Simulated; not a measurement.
# GeSb4Te7: H on a Te site, part 4 of 4

Aim: put H on a Te site into a supercell of GeSb4Te7 (P-3m1 host), relax it, and see where its spin, its levels and any extra charge sit.

DFT PBE, scalar-relativistic, plane waves, PAW.

## 5. Energy-resolved densities of the defect cell

The input, input.yaml:

```yaml
crystal:
  lattice:
    - [8.578601, 0.0, 0.0]
    - [-4.2893, 7.429286, 0.0]
    - [0.0, 0.0, 24.637778]
  atoms:
    - { symbol: Ge, position: [-0.0017858097, 0.0019146761, 0.5001109737] }
    - { symbol: Ge, position: [-0.0020558074, 0.5019318564, 0.4998041685] }
    - { symbol: Ge, position: [0.4989049141, 0.0023389859, 0.5001015821] }
    - { symbol: Ge, position: [0.4986483188, 0.5020559037, 0.499833248] }
    - { symbol: Sb, position: [0.3354164374, 0.1403356125, 0.9262454815], spin: 0.02 }
    - { symbol: Sb, position: [0.3283673161, 0.6479107305, 0.9129866376] }
    - { symbol: Sb, position: [0.8403935014, 0.1517266128, 0.9105000905], spin: 0.2 }
    - { symbol: Sb, position: [0.8303510428, 0.6481402829, 0.9179720795] }
    - { symbol: Sb, position: [0.1662936961, 0.3355197612, 0.3486272481] }
    - { symbol: Sb, position: [0.1656139148, 0.8357382771, 0.3484824024] }
    - { symbol: Sb, position: [0.6654784168, 0.335489425, 0.3483575526] }
    - { symbol: Sb, position: [0.6656768811, 0.8358219238, 0.3483473987] }
    - { symbol: Sb, position: [0.1648799095, 0.3249494742, 0.080374525], spin: 0.01 }
    - { symbol: Sb, position: [0.171192906, 0.829190663, 0.076674079], spin: 0.03 }
    - { symbol: Sb, position: [0.6673052229, 0.330537385, 0.0786378924], spin: 0.01 }
    - { symbol: Sb, position: [0.6696845929, 0.8209056539, 0.0863235293], spin: 0.01 }
    - { symbol: Sb, position: [0.3305607803, 0.1671961, 0.6510051526] }
    - { symbol: Sb, position: [0.3305035444, 0.6671301933, 0.6512013463] }
    - { symbol: Sb, position: [0.831151164, 0.1676286014, 0.6511911813] }
    - { symbol: Sb, position: [0.8311453743, 0.6678948478, 0.6523011199] }
    - { symbol: H, position: [0.2287500048, 0.451064118, 0.8725024002] }
    - { symbol: Te, position: [0.1646209533, 0.8232793739, 0.8487221858] }
    - { symbol: Te, position: [0.6609556369, 0.3158879642, 0.8495186799], spin: -0.01 }
    - { symbol: Te, position: [0.6631518178, 0.8211679649, 0.8457879835] }
    - { symbol: Te, position: [0.3312835464, 0.1629555787, 0.1489451601], spin: 0.03 }
    - { symbol: Te, position: [0.3259303019, 0.6613024077, 0.1504992214], spin: 0.03 }
    - { symbol: Te, position: [0.8300706033, 0.1650096865, 0.1506728831], spin: 0.03 }
    - { symbol: Te, position: [0.8387522694, 0.6641093053, 0.1512175834], spin: 0.02 }
    - { symbol: Te, position: [-0.00117183, 0.0034883103, 0.7208469435] }
    - { symbol: Te, position: [-0.0017279506, 0.5003632625, 0.7209938653] }
    - { symbol: Te, position: [0.4970082965, 0.0006425724, 0.7205274019] }
    - { symbol: Te, position: [0.4947223737, 0.4994132683, 0.7207491241] }
    - { symbol: Te, position: [0.331436527, 0.1687609355, 0.4309188419] }
    - { symbol: Te, position: [0.3314925464, 0.6692004249, 0.4308500496] }
    - { symbol: Te, position: [0.8309157602, 0.1687288314, 0.4308477971] }
    - { symbol: Te, position: [0.8309640158, 0.6687070493, 0.4308234204] }
    - { symbol: Te, position: [0.1638725795, 0.3346765558, 0.5687431004] }
    - { symbol: Te, position: [0.1630228147, 0.8342216099, 0.5689359447] }
    - { symbol: Te, position: [0.6648523746, 0.3359357991, 0.5689026051] }
    - { symbol: Te, position: [0.6645863086, 0.834715795, 0.5689884554] }
    - { symbol: Te, position: [-0.008455732, -0.0101325184, 7.10473e-05], spin: 0.01 }
    - { symbol: Te, position: [-0.0002065582, 0.4928296537, -0.0028795183], spin: 0.01 }
    - { symbol: Te, position: [0.5113214531, 0.0060435366, -0.0024398077], spin: 0.04 }
    - { symbol: Te, position: [0.4961038737, 0.4959634704, -0.0006589073], spin: 0.01 }
    - { symbol: Te, position: [-0.0014543878, 0.0027882776, 0.2788483313] }
    - { symbol: Te, position: [-0.0015081205, 0.5021642266, 0.2791475156] }
    - { symbol: Te, position: [0.4980370027, 0.002098024, 0.2787946235] }
    - { symbol: Te, position: [0.4980978375, 0.5023806344, 0.2788052279] }
magnetization:
  spin_polarized: true
basis:
  ecutwfc: 420
  fft_grid_basis: typed
kpoints:
  mp_grid: { grid: [3, 3, 1] }
hamiltonian:
  xc: pbe
  pseudopotentials: { kind: paw }
scf:
  occupations: { method: gaussian, width: 0.05 }
  n_extra_bands: 18
output:
  forces: true
  stress: false
  eigenvalues: true
  bader: false
  write_density: false
  volumetric_format: npy
  populations: true
  band_densities:
    - { e_range: [-0.25, 0.25] }
    - { e_range: [-1.2, 0.0] }
    - { e_range: [0.0, 1.2] }
  dos:
    e_range: [-30, 8]
    de: 0.02
    method: { smearing: { sigma: 0.03, scheme: gaussian } }
    projected: { site_lists: { Ge: [Ge], H: [H], Sb: [Sb], Te: [Te] } }
checkpoint:
  read: start.run
  write: ck
  compress: false
  write_wavefunctions: false
  write_every: 100000
```

Launch:

```console
$ dft run input.yaml --threads 8 --pin off --max-ram 16384MiB --backend cpu --events-out ev --progress --plain --runs-dir out
```

The program printed, cut to the lines that bear on the results:

```text
Warning: the band count 383 (scf.n_extra_bands) hosts the net moment |M| = 0.4500 μB (N_el = 729) but caps the reachable moment at 2·n_bands − N_el = 37.0000 μB, below the 438 bands that the automatic rule leaves for it — a moment growing past the seed, or the majority channel's smearing [...]
Warning: checkpoint.read: spin seed differs: saved 9d69f762dc8a…, current 447dadf4d7fc…; the loaded state replaces the seed-built initial guess (but the starting_ns of a DFT+U solve that opens without the state's occupation matrices), so the run may converge into the producing seed's [...]
Warning: RAYON_NUM_THREADS=8 ignored (pool sized by the plan → 8); use --threads N
[...]
    36     Te     16.0392     0.0006
    37     Te     16.0428     0.0010
    38     Te     16.0425     0.0009
    39     Te     16.0423     0.0012
    40     Te     16.1762     0.0165
    41     Te     16.1906     0.0126
    42     Te     16.0717     0.0572
    43     Te     16.1927     0.0078
    44     Te     16.0904     0.0013
    45     Te     16.0917     0.0014
    46     Te     16.0897     0.0009
    47     Te     16.0901     0.0007
  spilling = 0.002506 (of n_electrons = 729.000000)
--- Band densities, each state counted as filled ---
  window                                       electrons  max residual (eV)  cut levels
  e_range: [-0.25, 0.25]             1.000000 + 1.000000             1.5e-6           0
  e_range: [-1.2, 0]               12.666667 + 11.666667             1.6e-6           0
  e_range: [0, 1.2]                16.111111 + 16.666667             2.4e-6           0
```

It took 22 min on 8 threads of Arm Neoverse N1, shared host; peak memory 13 GiB.

A state near the Fermi level.

The state is partly localised: about 30 % lies on the atoms within 3.2 Å of the site, which are under 10 % of all atoms; the largest shares are on one Sb atom 2.9 Å from the site (25 %), one Te atom 6.2 Å from the site (10 %) and two Te atoms 7.8 Å from the site (10 % together). Its character is Sb 5p (55 %) and Te 5p (35 %). The perfect supercell's gap is 0.6 eV at this level.

## 6. The defect with charge -1

The input, input.yaml:

```yaml
crystal:
  lattice:
    - [8.578601, 0.0, 0.0]
    - [-4.2893, 7.429286, 0.0]
    - [0.0, 0.0, 24.637778]
  atoms:
    - { symbol: Ge, position: [-0.0017858097, 0.0019146761, 0.5001109737] }
    - { symbol: Ge, position: [-0.0020558074, 0.5019318564, 0.4998041685] }
    - { symbol: Ge, position: [0.4989049141, 0.0023389859, 0.5001015821] }
    - { symbol: Ge, position: [0.4986483188, 0.5020559037, 0.499833248] }
    - { symbol: Sb, position: [0.3354164374, 0.1403356125, 0.9262454815], spin: 0.2 }
    - { symbol: Sb, position: [0.3283673161, 0.6479107305, 0.9129866376], spin: 0.2 }
    - { symbol: Sb, position: [0.8403935014, 0.1517266128, 0.9105000905], spin: 0.2 }
    - { symbol: Sb, position: [0.8303510428, 0.6481402829, 0.9179720795] }
    - { symbol: Sb, position: [0.1662936961, 0.3355197612, 0.3486272481] }
    - { symbol: Sb, position: [0.1656139148, 0.8357382771, 0.3484824024] }
    - { symbol: Sb, position: [0.6654784168, 0.335489425, 0.3483575526] }
    - { symbol: Sb, position: [0.6656768811, 0.8358219238, 0.3483473987] }
    - { symbol: Sb, position: [0.1648799095, 0.3249494742, 0.080374525] }
    - { symbol: Sb, position: [0.171192906, 0.829190663, 0.076674079] }
    - { symbol: Sb, position: [0.6673052229, 0.330537385, 0.0786378924] }
    - { symbol: Sb, position: [0.6696845929, 0.8209056539, 0.0863235293] }
    - { symbol: Sb, position: [0.3305607803, 0.1671961, 0.6510051526] }
    - { symbol: Sb, position: [0.3305035444, 0.6671301933, 0.6512013463] }
    - { symbol: Sb, position: [0.831151164, 0.1676286014, 0.6511911813] }
    - { symbol: Sb, position: [0.8311453743, 0.6678948478, 0.6523011199] }
    - { symbol: H, position: [0.2287500048, 0.451064118, 0.8725024002], spin: 0.2 }
    - { symbol: Te, position: [0.1646209533, 0.8232793739, 0.8487221858] }
    - { symbol: Te, position: [0.6609556369, 0.3158879642, 0.8495186799] }
    - { symbol: Te, position: [0.6631518178, 0.8211679649, 0.8457879835] }
    - { symbol: Te, position: [0.3312835464, 0.1629555787, 0.1489451601] }
    - { symbol: Te, position: [0.3259303019, 0.6613024077, 0.1504992214] }
    - { symbol: Te, position: [0.8300706033, 0.1650096865, 0.1506728831] }
    - { symbol: Te, position: [0.8387522694, 0.6641093053, 0.1512175834] }
    - { symbol: Te, position: [-0.00117183, 0.0034883103, 0.7208469435] }
    - { symbol: Te, position: [-0.0017279506, 0.5003632625, 0.7209938653] }
    - { symbol: Te, position: [0.4970082965, 0.0006425724, 0.7205274019] }
    - { symbol: Te, position: [0.4947223737, 0.4994132683, 0.7207491241] }
    - { symbol: Te, position: [0.331436527, 0.1687609355, 0.4309188419] }
    - { symbol: Te, position: [0.3314925464, 0.6692004249, 0.4308500496] }
    - { symbol: Te, position: [0.8309157602, 0.1687288314, 0.4308477971] }
    - { symbol: Te, position: [0.8309640158, 0.6687070493, 0.4308234204] }
    - { symbol: Te, position: [0.1638725795, 0.3346765558, 0.5687431004] }
    - { symbol: Te, position: [0.1630228147, 0.8342216099, 0.5689359447] }
    - { symbol: Te, position: [0.6648523746, 0.3359357991, 0.5689026051] }
    - { symbol: Te, position: [0.6645863086, 0.834715795, 0.5689884554] }
    - { symbol: Te, position: [-0.008455732, -0.0101325184, 7.10473e-05] }
    - { symbol: Te, position: [-0.0002065582, 0.4928296537, -0.0028795183] }
    - { symbol: Te, position: [0.5113214531, 0.0060435366, -0.0024398077] }
    - { symbol: Te, position: [0.4961038737, 0.4959634704, -0.0006589073] }
    - { symbol: Te, position: [-0.0014543878, 0.0027882776, 0.2788483313] }
    - { symbol: Te, position: [-0.0015081205, 0.5021642266, 0.2791475156] }
    - { symbol: Te, position: [0.4980370027, 0.002098024, 0.2787946235] }
    - { symbol: Te, position: [0.4980978375, 0.5023806344, 0.2788052279] }
magnetization:
  spin_polarized: true
total_charge: -1
basis:
  ecutwfc: 420
  fft_grid_basis: typed
kpoints:
  mp_grid: { grid: [3, 3, 1] }
hamiltonian:
  xc: pbe
  pseudopotentials: { kind: paw }
scf:
  occupations: { method: gaussian, width: 0.05 }
output:
  forces: true
  stress: false
  eigenvalues: true
  bader: true
  write_density: true
  volumetric_format: npy
  populations: true
```

Launch:

```console
$ dft run input.yaml --threads 8 --pin off --max-ram 16384MiB --backend cpu --events-out ev --progress --plain --runs-dir out
```

The program printed, cut to the lines that bear on the results:

```text
Warning: RAYON_NUM_THREADS=8 ignored (pool sized by the plan → 8); use --threads N
[...]
Pseudopotentials: kind: paw
Pseudopotential: Ge, paw, valence charge 14, recommended cutoff 420 eV (normal), Ge.paw
Pseudopotential: Sb, paw, valence charge 15, recommended cutoff 420 eV (normal), Sb.paw
Pseudopotential: H, paw, valence charge 1, recommended cutoff 420 eV (normal), H.paw
Pseudopotential: Te, paw, valence charge 16, recommended cutoff 420 eV (normal), Te.paw
Functional definition: PBE
[...]
Crystal: 48 atoms, lattice volume = 1570.237 Å³
[...]
WARN: the starting moments were not kept: the SCF closed with an absolute magnetisation of 4.2e-4 μB, where they sum to 0.8 μB in size (4 sites). That is at most 0.1 of that sum. Measured as dr2_m measures the in/out step, that magnetisation stands 5.1e-9 eV from none, at or under the [...]
    34     Te     -0.4605     0.0000     0.0000
    35     Te     -0.4591     0.0000     0.0000
    36     Te     -0.4579     0.0000     0.0000
    37     Te     -0.4605     0.0000     0.0000
    38     Te     -0.4603     0.0000     0.0000
    39     Te     -0.4599     0.0000     0.0000
    40     Te     -0.4692     0.0000     0.0000
    41     Te     -0.4705     0.0000     0.0000
    42     Te     -0.3493     0.0000     0.0000
    43     Te     -0.4748     0.0000     0.0000
    44     Te     -0.3224     0.0000     0.0000
    45     Te     -0.3256     0.0000     0.0000
    46     Te     -0.3231     0.0000     0.0000
    47     Te     -0.3239     0.0000     0.0000
  estimated error of the sums over rays = 5.0e-4 e
```

It took 12 min on 8 threads of Arm Neoverse N1, shared host; peak memory 11 GiB.

## 7. Outcome

What follows sums up all 4 parts.

```
                                quantity                                    value
gap of the perfect supercell on its mesh                                  0.60 eV
                          neutral defect  moment 0.96 μB, largest force 0.05 eV/Å
                               charge -1  moment 0.00 μB, largest force 0.32 eV/Å
```

What this shows: The supercell carries 1.0 μB. The unpaired spin is partly localised: about 40 % lies on the atoms within 3.2 Å of the site, which are under 10 % of all atoms; the largest shares are on one Sb atom 2.9 Å from the site (35 %), one Te atom 6.2 Å from the site (10 %) and two Te atoms 7.8 Å from the site (10 % together). The state is partly localised: about 30 % lies on the atoms within 3.2 Å of the site, which are under 10 % of all atoms; the largest shares are on one Sb atom 2.9 Å from the site (25 %), one Te atom 6.2 Å from the site (10 %) and two Te atoms 7.8 Å from the site (10 % together). Its character is Sb 5p (55 %) and Te 5p (35 %). In a cell this small the defect feels its images, so levels broaden into bands. A semilocal functional narrows the host's gap and tends to spread defect states. These runs have no spin-orbit coupling; with Sb, Te it would split and shift bands.
